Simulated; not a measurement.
**Al3Au: the effect of target pressure**

Al3Au:

```xyz
4
Lattice="-2.0253 2.0253 4.0566 2.0253 -2.0253 4.0566 2.0253 2.0253 -4.0566" Properties=species:S:1:pos:R:3 pbc="T T T"
Au    0.0000    0.0000    0.0000
Al    0.0000    0.0000    4.0566
Al    2.0253    0.0000    2.0283
Al    0.0000    2.0253    2.0283
```

The cell comes from a database or a generator and needn't be the stable form of this composition.

Alike in all runs:

* Program: an electronic-structure code
* Task: relaxation of cell and atoms
* Functional: PBEsol
* Potentials or basis: built-in PAW
* Cutoff: 420 eV (not typed: the program's choice for these potentials)
* k mesh: 9 × 9 × 9
* Occupations: fermi-dirac, width 0.05 eV
* Spin: no spin polarisation

Each run relaxes the cell or the atoms first.

| target pressure | relaxed volume (Å³/atom) |
| --- | --- |
| 0 GPa | 16.20 |
| 2 GPa | 15.91 |
| 5 GPa | 15.51 |
| 10 GPa | 14.96 |
| 20 GPa | ? |
| 30 GPa | 13.43 |

Problem. What does the run with target pressure 20 GPa give?

Solution. Relaxed volume 14.09 Å³/atom.

Worked out: In Murnaghan's law V^(-B') rises as a straight line in P. The other rows fit best with B' = 4.2, V0 = 16.20 Å³/atom and B0 = 105 GPa, which gives 14.09 Å³/atom at 20 GPa, against the run's 14.09.

Caveats: the plane-wave basis is chosen anew once the cell has moved, so the energies of steps on either side of that aren't comparable; the PAW data sets come from PBE, with cores solved anew for the run's functional, which leaves a small shift of forces and pressure; the volume moved by over 15 % (some runs).

Cost: 6 timed runs behind this (PBEsol cell relaxation; inputs of 4 atoms) took 18 to 26 s of wall time each (median 21 s), on 2 threads of Arm Neoverse V1. Launch command: `dft run input.yaml --threads 2 --pin off --max-ram 5632MiB --backend cpu --events-out ev --progress --plain --runs-dir out`. The hosts were shared with other jobs. The program was a development build.
